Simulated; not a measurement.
# YN: clusters

The question, for YN: what cutting a small cluster costs and what it does to the gap.

Computed with an electronic-structure code (DFT PBE, scalar-relativistic, plane waves, PAW, unless a step's input says otherwise).

## 1. Starting point

It takes space group Fm-3m (No. 225, cubic). The conventional cell has a = 4.906 Å, b = 4.906 Å, c = 4.906 Å, α = 90.00°, β = 90.00°, γ = 90.00°. Y (site symmetry m-3m) has 6 N at 2.45 Å as nearest neighbours. N (site symmetry m-3m) has 6 Y at 2.45 Å as nearest neighbours.

Structure file:

```
Y N
1.0
     0.00000    2.45293    2.45293
     2.45293    0.00000    2.45293
     2.45293    2.45293    0.00000
Y N
1 1
Cartesian
  0.0000 0.0000 0.0000
  2.4529 2.4529 2.4529
```

This cell was relaxed beforehand with the same method: volume 14.76 Å³/atom, gap on the mesh 0.21 eV.

## 2. Next: the cluster of 6 host atoms, cut as a sphere about point 0.28 0.35 0.15, shaken

The cluster is cut from the relaxed crystal and set in a periodic box with vacuum round it. Its excess energy counts from the bulk, -2118.0405 eV an atom.

The cell holds 3 Y, 3 N: a = 11.000 Å, b = 11.300 Å, c = 11.600 Å, α = 90.00°, β = 90.00°, γ = 90.00°.

## 3. Relaxing it

Input file input.yaml:

```yaml
crystal:
  lattice:
    - [11.0, 0.0, 0.0]
    - [0.0, 11.3, 0.0]
    - [0.0, 0.0, 11.6]
  atoms:
    - { symbol: "Y", position: [0.3873032527, 0.3951587048, 0.3961692585], spin: 1.2 }
    - { symbol: "N", position: [0.612430403, 0.3909009444, 0.4024037024], spin: 0.4 }
    - { symbol: "Y", position: [0.3882439474, 0.6044445244, 0.6095471924], spin: 1.2 }
    - { symbol: "N", position: [0.6042946001, 0.6138152769, 0.6078380331], spin: 0.4 }
    - { symbol: "Y", position: [0.6103296697, 0.6063175153, 0.3895254503], spin: 1.2 }
    - { symbol: "N", position: [0.3879050633, 0.6037788786, 0.3977444445], spin: 0.4 }
basis:
  ecutwfc: 420
kpoints:
  mp_grid: { grid: [1, 1, 1] }
hamiltonian:
  xc: pbe
scf:
  occupations: { method: gaussian, width: 0.05 }
output:
  forces: true
  eigenvalues: true
  populations: true
  write_density: true
  write_potential: true
  elf: true
  volumetric_format: npy
magnetization:
  spin_polarized: true
relax:
  adjacent_minimum: "off"
  f_tol: 0.03
  max_steps: 40
```

On the command line:

```sh
$ dft run input.yaml --threads 4 --pin off --max-ram 11264MiB --backend cpu --events-out ev --progress --plain --runs-dir out
```

The program printed (excerpt; [...] marks lines left out):

```text
Warning: where an SCF of this run starts from atoms to list the orders of its open shells, Y (sites 0, 2, 4, from 0) starts with 1.00 μB on its 4d shell, in the place of the 1.20 μB that the deck gives it: its open shells can hold no more by Hund's first rule. To start from spheres of the [...]
Warning: RAYON_NUM_THREADS=4 ignored (pool sized by the plan → 4); use --threads N
[...]
Pseudopotentials: kind: paw
Pseudopotential: Y, paw, valence charge 11, recommended cutoff 420 eV (normal), Y.paw
Pseudopotential: N, paw, valence charge 5, recommended cutoff 420 eV (normal), N.paw
Functional definition: PBE
[...]
Crystal: 6 atoms, lattice volume = 1441.880 Å³
Basis set: ecut = 420 eV, 28211 PW (Γ), exchange–correlation on 150×160×160 points (8 copies of the dense FFT grid, shifted against one another)
Bands: 33, of which v1, the nominal top of the filled ones, is band 24 counted from 1 (23 counted from 0)
Symmetry: 1 space group operations
Space group: P1 (ITA 1), of the structure as read, at distance tolerance 1.1e-4 Å
Magnetic group: BNS 1.1 (UNI 1), of the structure as read, at distance tolerance 1.1e-4 Å
k-points: 1
[...]
Starting moments: Σ|m| = 4.8 μB on 6 of 6 sites
[...]
SCF iter   1: F=—  HF=-12684.099444 eV  |F-HF|=—  |Δ(HF+E_count)|=         —  Δρ=1.80e-2 (↑1.45e-2 ↓1.80e-2)  dr2=3.53e1  dr2_m=4.00e-1  M=1.544 μB ∫|m|=1.599 μB  β_m=0.30  ethr=3.10e-3  ⟨swp⟩=8.0  Hψ=294  notcnv=0
[...]
spin=Collinear: Resta preconditioning applied to the charge; magnetization (m = ρ↑ − ρ↓) channel mixes plain (no charge-response kernel on spin).
[...]
relax step   1: F+E_penalty+E_count = -12691.26897800 eV  Δ(F+E_penalty+E_count) = +0.000e0 eV  max|allowed force component| = 3.447e0 eV/Å  Δτ_max = 0.0000 Å  (14 SCF iters, dr2 threshold 2.25e-5 eV, accepted)
[...]
relax step   2: F+E_penalty+E_count = -12694.36015844 eV  Δ(F+E_penalty+E_count) = -3.091e0 eV  max|allowed force component| = 2.245e0 eV/Å  Δτ_max = 0.1950 Å  (9 SCF iters, dr2 threshold 1.00e-4 eV, accepted)
[...]
spin=Collinear: Resta preconditioning applied to the charge; magnetization (m = ρ↑ − ρ↓) channel mixes plain (no charge-response kernel on spin).
[...]
SCF iter  15: F=—  HF=-12695.453552 eV  |F-HF|=—  |Δ(HF+E_count)|=   2.68e-4  Δρ=3.38e-5 (↑1.57e-5 ↓3.38e-5)  dr2=1.28e-5  dr2_m=6.16e-6  M=0.000 μB ∫|m|=0.044 μB  β_m=0.61  ethr=6.00e-7  ⟨swp⟩=2.0  Hψ=98  notcnv=0  defer=4
```

## 4. The output, continued: cluster of 6 atoms cut as a sphere about point 0.28 0.35 0.15, atoms shaken

Output, continued (excerpt; [...] marks lines left out):

```text
[...]
SCF iter  16: F=-12695.453568 eV  HF=-12695.453573 eV  |F-HF|=5.38e-6  |Δ(HF+E_count)|=   2.16e-5  Δρ=2.34e-5 (↑2.34e-5 ↓1.74e-5)  dr2=1.33e-5  dr2_m=3.85e-6  M=0.000 μB ∫|m|=0.037 μB  β_m=0.60  ethr=2.66e-8  ⟨swp⟩=22.5  Hψ=716  notcnv=0
[...]
WARN: the starting moments were not kept: the SCF closed with an absolute magnetisation of 1.6e-3 μB, where they sum to 4.8 μB in size (6 sites). That is at most 0.1 of that sum. Measured as dr2_m measures the in/out step, that magnetisation stands 1.8e-7 eV from none, at or under the [...]
relax step   3: F+E_penalty+E_count = -12695.45360545 eV  Δ(F+E_penalty+E_count) = -1.093e0 eV  max|allowed force component| = 1.568e0 eV/Å  Δτ_max = 0.1956 Å  (23 SCF iters, dr2 threshold 1.00e-4 eV, accepted)
[...]
relax step   8: F+E_penalty+E_count = -12696.14296349 eV  Δ(F+E_penalty+E_count) = +2.673e-4 eV  max|allowed force component| = 8.672e-2 eV/Å  Δτ_max = 0.0136 Å  (11 SCF iters, rejected (line search))
[...]
relax step   9: F+E_penalty+E_count = -12696.14401658 eV  Δ(F+E_penalty+E_count) = -7.858e-4 eV  max|allowed force component| = 1.008e-2 eV/Å  Δτ_max = 0.0068 Å  (10 SCF iters, accepted)
[...]
WARN: The output density's exchange-correlation potential varies sharply where the density is thin. Do not read a vacuum level from v_tot or v_xc, or from such a field of the output density. On a cell that repeats whose density bears no net charge and no dipole along the vacuum's axis use [...]
  atom   2  N      0.00407054     0.00462466    -0.00057506
  atom   3  Y     -0.00952477     0.00583557     0.00836696
  atom   4  N      0.00049777    -0.00150308    -0.00436756
  atom   5  Y      0.00244026    -0.00256347    -0.00130746
  atom   6  N      0.01007930    -0.00168313     0.00494674
[...]
--- Band table (eV) ---
[...]
--- Relaxed structure (9 steps of the walk, 8 accepted, 0 SCFs on fresh bases) ---
  F+E_penalty+E_count = -12696.14401658 eV   max|allowed force component| = 1.008e-2 eV/Å
  atoms:
    - { symbol: Y, position: [0.40731376636074007, 0.3925912263201408, 0.3719678600726157] }
    - { symbol: N, position: [0.5847572112614918, 0.4002620626671747, 0.3696685185125845] }
    - { symbol: Y, position: [0.40519432873797606, 0.6354306415475616, 0.6040122053095863] }
    - { symbol: N, position: [0.5826833510051005, 0.6392396729073553, 0.5979522746584458] }
    - { symbol: Y, position: [0.6077413150135894, 0.5790550678476825, 0.42511033262850456] }
    - { symbol: N, position: [0.40281696382110255, 0.567837173110085, 0.4345168900182632] }
--- Löwdin populations: 6 sites ---
  site symbol       q [e]    m [muB]
     0      Y     10.2193     0.0000
     1      N      5.7234    -0.0000
     2      Y     10.2196     0.0000
     3      N      5.7232    -0.0000
     4      Y     10.0874     0.0000
     5      N      5.7298    -0.0000
  spilling = 0.006193 (of n_electrons = 48.000000)
```

It took 41 s on 4 threads of Arm Neoverse V2, shared host; peak memory 1.1 GiB.

The steps of the relaxation:

```csv
step,energy from step 1 (eV/cell),largest force component (eV/Å)
1,0.0000,3.4470
2,-3.0912,2.2450
3,-4.1846,1.5685
4,-4.5626,1.9368
5,-4.7968,0.4824
6,-4.8628,0.2680
7,-4.8743,0.0665
8x,-4.8740,0.0867
9,-4.8750,0.0101
```

Step 1 is the start. 1 step was tried and not accepted (marked x).

The atom that moved most is N6, by 0.61 Å.

Site by site:

```csv
atom,Löwdin electrons
Y1,10.22
N2,5.72
Y3,10.22
N4,5.72
Y5,10.09
N6,5.73
```

The Löwdin counts miss 0.30 of the 48 electrons, which the atomic orbitals do not span, so they are no charges.

Density in the bc plane at x = 0.403 (fractional), which holds Y and N.

Ten even steps from '0' (0.00 e/Å³) to '9' (3.70 e/Å³):
```
000000000000000000000000
000000000000000000000000
000000000000000000000000
000000000000000000000000
000000000000000000000000
000000000000000000000000
000000000000003761000000
000000000000017993000000
000000000000002641000000
000000000000022100000000
000000000211289300000000
000000004993266200000000
000000005993000000000000
000000001320000000000000
000000000000000000000000
000000000000000000000000
000000000000000000000000
000000000000000000000000
000000000000000000000000
000000000000000000000000
```
Columns run along b and rows up along c, over one cell in 24 and 20 even steps from the bottom left corner. Atoms in the plane (fractional): Y at (0.39, 0.37), Y at (0.64, 0.60), N at (0.57, 0.43).

ELF in the same plane.

Ten even steps from ' ' (0.00) to '@' (0.87):
```
                                                
                                                
                                                
                                                
                                                
                            --****::            
                          --@@@@@@%%..          
                          ++@@++%%@@::          
                    ..==--..**@@@@**            
                      ==%%%%##==..              
                ++%%**::%%++==@@%%==..          
              ==@@%%@@****%%##@@##++::          
            ..++@@##%%%%::%%%%##++--::          
              ::##@@@@==  ==++==--....          
                          ..::::..              
                                                
                                                
                                                
                                                
                                                
```
Columns run along b and rows up along c, over one cell in 24 and 20 even steps from the bottom left corner. Atoms in the plane (fractional): Y at (0.39, 0.37), Y at (0.64, 0.60), N at (0.57, 0.43).

Both are smooth fields of the valence electrons: close to the nuclei they are not physical.

Maxima of ELF outside the ion cores: 0.87 beside N, off the lines to its neighbours, 0.7 Å from N; 0.83 in the shell around N, 0.7 Å from N.

## 5. Again, with xc_grid 1, occupations.method fermi_dirac

Input file input.yaml:

```yaml
crystal:
  lattice:
    - [11.0, 0.0, 0.0]
    - [0.0, 11.3, 0.0]
    - [0.0, 0.0, 11.6]
  atoms:
    - { symbol: "Y", position: [0.4073137664, 0.3925912263, 0.3719678601], spin: 1.2 }
    - { symbol: "N", position: [0.5847572113, 0.4002620627, 0.3696685185], spin: 0.4 }
    - { symbol: "Y", position: [0.4051943287, 0.6354306415, 0.6040122053], spin: 1.2 }
    - { symbol: "N", position: [0.582683351, 0.6392396729, 0.5979522747], spin: 0.4 }
    - { symbol: "Y", position: [0.607741315, 0.5790550678, 0.4251103326], spin: 1.2 }
    - { symbol: "N", position: [0.4028169638, 0.5678371731, 0.43451689], spin: 0.4 }
basis:
  ecutwfc: 420
  xc_grid: 1
kpoints:
  mp_grid: { grid: [1, 1, 1] }
hamiltonian:
  xc: pbe
scf:
  occupations: { method: fermi_dirac, width: 0.05 }
output:
  forces: true
  eigenvalues: true
magnetization:
  spin_polarized: true
```

On the command line:

```sh
$ dft run input.yaml --threads 4 --pin off --max-ram 11264MiB --backend cpu --events-out ev --progress --plain --runs-dir out
```

The program printed (excerpt; [...] marks lines left out):

```text
Warning: where an SCF of this run starts from atoms to list the orders of its open shells, Y (sites 0, 2, 4, from 0) starts with 1.00 μB on its 4d shell, in the place of the 1.20 μB that the deck gives it: its open shells can hold no more by Hund's first rule. To start from spheres of the [...]
Warning: RAYON_NUM_THREADS=4 ignored (pool sized by the plan → 4); use --threads N
[...]
Pseudopotentials: kind: paw
Pseudopotential: Y, paw, valence charge 11, recommended cutoff 420 eV (normal), Y.paw
Pseudopotential: N, paw, valence charge 5, recommended cutoff 420 eV (normal), N.paw
Functional definition: PBE
[...]
Crystal: 6 atoms, lattice volume = 1441.880 Å³
Basis set: ecut = 420 eV, 28211 PW (Γ)
Bands: 33, of which v1, the nominal top of the filled ones, is band 24 counted from 1 (23 counted from 0)
Symmetry: 1 space group operations
Space group: P1 (ITA 1), of the structure as read, at distance tolerance 1.1e-4 Å
Magnetic group: BNS 1.1 (UNI 1), of the structure as read, at distance tolerance 1.1e-4 Å
k-points: 1
[...]
Starting moments: Σ|m| = 4.8 μB on 6 of 6 sites
[...]
WARN: the starting moments were not kept: the SCF closed with an absolute magnetisation of 8.1e-6 μB, where they sum to 4.8 μB in size (6 sites). That is at most 0.1 of that sum. Measured as dr2_m measures the in/out step, that magnetisation stands 7.3e-12 eV from none, at or under the [...]
SCF converged after 17 iterations
Magnetization: 0.0000 μB (24.0000 up, 24.0000 down)
Absolute magnetization: 0.0000 μB (∫|ρ↑−ρ↓|, with the PAW one-centre terms)
Spin contamination: 0.0000 ħ² per cell (⟨S²⟩ above its minimum at these occupations)
Per-site moments (μB) at R_I (Å): [(5.779272855301272e-8, 0.8060182686918754), (-1.7158075541189152e-6, 0.8060182686918754), (-1.2579293621243946e-8, 0.8060738430795493), (-8.294172276921446e-7, 0.8060738430795493), (3.305982714897354e-8, 0.8807028490358842), (1.1412149057336249e-7, [...]
Free energy (F): -12696.143952 eV
[...]
E sigma→0 (E₀):  -12696.143784 eV
Entropy (-TS):   -0.000336 eV (-0.056 meV/atom)
Fermi energy:    -1.933913 eV
[...]
--- Forces (eV/Å), atoms counted from 1 ---
  atom   1  Y     -0.00822951    -0.00464214    -0.00700155
  atom   2  N      0.00380455     0.00438625    -0.00000790
  atom   3  Y     -0.01024922     0.00596966     0.00810197
  atom   4  N     -0.00042637    -0.00112139    -0.00415506
  atom   5  Y      0.00266919    -0.00296517    -0.00154419
  atom   6  N      0.01106554    -0.00218569     0.00524515
[...]
--- Band table (eV) ---
[...]
```

It took 7 s on 4 threads of Arm Neoverse V2, shared host; peak memory 1 GiB.

```csv
run,ending,energy change,gap (eV),force (eV/Å),cycles,time
step 3,converged,0,0.89,0.01,-,41 s
variant,converged,0.0 meV/atom (σ→0),0.89,0.01,17,7 s
```

Changing the numerical grids and smearing leaves the energy as it was (0.0 meV/atom).

Read-outs of the relaxation:

```
excess energy (eV per host atom)       : 2.016
gap on the mesh (eV)                   : 0.89
highest filled level under vacuum (eV) : 3.31
moment (μB per cell)                   : 0.00
```

## 6. Results

| quantity | value |
| --- | --- |
| cluster of 6 host atoms, cut as a sphere about point 0.28 0.35 0.15, shaken | excess energy 2.016 eV per host atom; gap on the mesh 0.89 eV; highest filled level under vacuum 3.31 eV; moment 0.00 μB per cell |
| step 5, run with xc_grid 1, occupations.method fermi_dirac (against step 3) | 0.0 meV/atom |

What this shows: Atoms at the surface miss neighbours, which is what the excess energy pays for. The gap exceeds that of the bulk (0.21 eV); in so small an object the levels are discrete. Semilocal functionals place such gaps too low.
